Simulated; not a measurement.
# Co in [Ar] 3d7 4s2: an all-electron calculation

What are the levels of neutral cobalt, how large are its shells, and how does its energy divide?

The numbers are computed with a radial shooting solver on a logarithmic mesh, Libxc functionals (non-relativistic Kohn-Sham, r2SCAN, spin-polarised, spherical densities, point nucleus; open shells are filled with parallel spins first), except any that are marked as measured or tabulated.

### Step 1. The atom as given

```
element       : cobalt (Z = 27)
charge        : 0
electrons     : 27
configuration : [Ar] 3d7 4s2
```

The outer shells:

Co
```
[Ar] core
3d [↑↓][↑↓][↑ ][↑ ][↑ ]
4s [↑↓]
```

### Step 2. The calculation

Input:

```text
Z 27
configuration [Ar] 3d7 4s2
relativity non-relativistic
functional r2scan,r2scan
spin polarised
nucleus point
```

Q: Predict the outcome of this run.

The runs gave:

```
                        quantity                     value
                    total energy       -1382.66464 hartree
exchange-correlation share of it                    4.28 %
                            −T/E                    0.9992
          highest occupied level        4s down, -5.306 eV
    most extended occupied level  4s down, <r> = 3.03 bohr
 radius at density 0.001 e/bohr³                 4.43 bohr
    maxima of the radial density                         3
         ionisation energy, NIST           7.881 (exp.) eV
```

What this shows: 4 principal shells are occupied and 3 maxima appear in the radial density; where shells overlap, one shows as a shoulder or not at all. The ratio −T/E is 0.9992; for a non-relativistic Coulomb system it is 1 up to the kinetic part of correlation. Minus the highest eigenvalue, 5.306 eV, is 67 % of the tabulated ionisation energy (7.881 eV); the potential of a semilocal functional falls off too fast, so its top eigenvalue is too shallow. Open shells are spherical and high-spin; term and fine-structure splittings are not resolved.

**Sources of the measured values.**

NIST reports: ionisation energy of Co 7.88101 eV.

Cost: the run behind this took 0.18 s (wall time) on one thread (processor not recorded).
